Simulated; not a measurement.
# Nb2C: a trial structure relaxed, part 3 of 3

Aim: relax Nb2C from this start, structure listed in a database for this formula (Pnma, No. 62), and see where it ends.

DFT PBE, scalar-relativistic, plane waves, PAW.

## 4. Changed: mp_grid.grid [3, 8, 5], accuracy low, ecutwfc left out

Input file input.yaml:

```yaml
crystal:
  lattice:
    - [10.964845773, 0.0, 0.0]
    - [0.0, 3.0999464403, 0.0]
    - [0.0, 0.0, 4.9885546839]
  atoms:
    - { symbol: Nb, position: [0.2961272654, 0.75, 0.7369001209] }
    - { symbol: Nb, position: [0.7038727346, 0.25, 0.2630998791] }
    - { symbol: Nb, position: [0.5451845201, 0.25, 0.7546200899] }
    - { symbol: Nb, position: [0.7961272654, 0.75, 0.7630998791] }
    - { symbol: Nb, position: [0.0451845201, 0.25, 0.7453799101] }
    - { symbol: Nb, position: [0.4548154799, 0.75, 0.2453799101] }
    - { symbol: Nb, position: [0.9548154799, 0.75, 0.2546200899] }
    - { symbol: Nb, position: [0.2038727346, 0.25, 0.2369001209] }
    - { symbol: C, position: [0.3751694514, 0.25, 0.9917271326] }
    - { symbol: C, position: [0.6248305486, 0.75, 0.0082728674] }
    - { symbol: C, position: [0.8751694514, 0.25, 0.5082728674] }
    - { symbol: C, position: [0.1248305486, 0.75, 0.4917271326] }
kpoints:
  mp_grid: { grid: [3, 8, 5] }
hamiltonian:
  xc: pbe
scf:
  occupations: { method: gaussian, width: 0.1 }
output:
  forces: true
  eigenvalues: true
  stress: true
accuracy: low
```

Started as:

```sh
> dft run input.yaml --threads 1 --pin off --max-ram 2560MiB --backend cpu --events-out ev --progress --plain --runs-dir out
```

What it wrote, shortened:

```text
Warning: RAYON_NUM_THREADS=1 ignored (pool sized by the plan → 1); use --threads N
[...]
Pseudopotentials: kind: paw
Pseudopotential: Nb, paw, valence charge 13, recommended cutoff 420 eV (normal), Nb.paw
Pseudopotential: C, paw, valence charge 4, recommended cutoff 420 eV (normal), C.paw
Functional definition: PBE
[...]
Crystal: 12 atoms, lattice volume = 169.563 Å³
[...]
  atom   5  Nb    -0.00909163     0.00000000     0.00309947
  atom   6  Nb     0.00909163     0.00000000     0.00309947
  atom   7  Nb     0.00909163    -0.00000000    -0.00309947
  atom   8  Nb    -0.00746416    -0.00000000     0.00909474
[...]
--- Stress (GPa, compression-positive) ---
       -0.217559      -0.000000      -0.000000
       -0.000000       0.276349       0.000000
       -0.000000       0.000000      -0.080370
  P = ⅓ Tr σ = -0.0072 GPa (-0.072 kbar)
--- Band table (eV; the first three rows and the last of 30) ---
[...]
```

Run time: 16 s. Hardware: 1 thread of AMD EPYC 7R43 (Zen 3), shared host; peak memory 0.62 GiB.

```
    run     ending  energy change  pressure (GPa)  gap (eV)  force (eV/Å)  cycles     time
 step 3  converged              0             0.0      0.00          0.00       -  7.2 min
variant  converged  +1.1 meV/atom             0.0      0.00          0.01       7     16 s
```

Changing the k-point mesh and accuracy level moves the energy by +1.1 meV/atom.

## 5. Results

What follows sums up all 3 parts. Changes of volume or cell count from the first structure of part 1.

Formation energies count from the elements, computed with the same settings in runs not shown here.

```
                          quantity                                                                       value
                              cell  a = 10.965 Å, b = 3.100 Å, c = 4.989 Å, α = 90.00°, β = 90.00°, γ = 90.00°
                       space group                                                               Pnma (No. 62)
                            volume                                                               14.13 Å³/atom
                   gap on the mesh                                                                none (metal)
formation energy from the elements                                                              -0.517 eV/atom
```

In words: The space group stayed Pnma, and from the first guess the volume went from 14.26 to 14.13 Å³/atom. With -0.52 eV/atom it lies under the elements, which doesn't yet make it stable against other compounds of them.
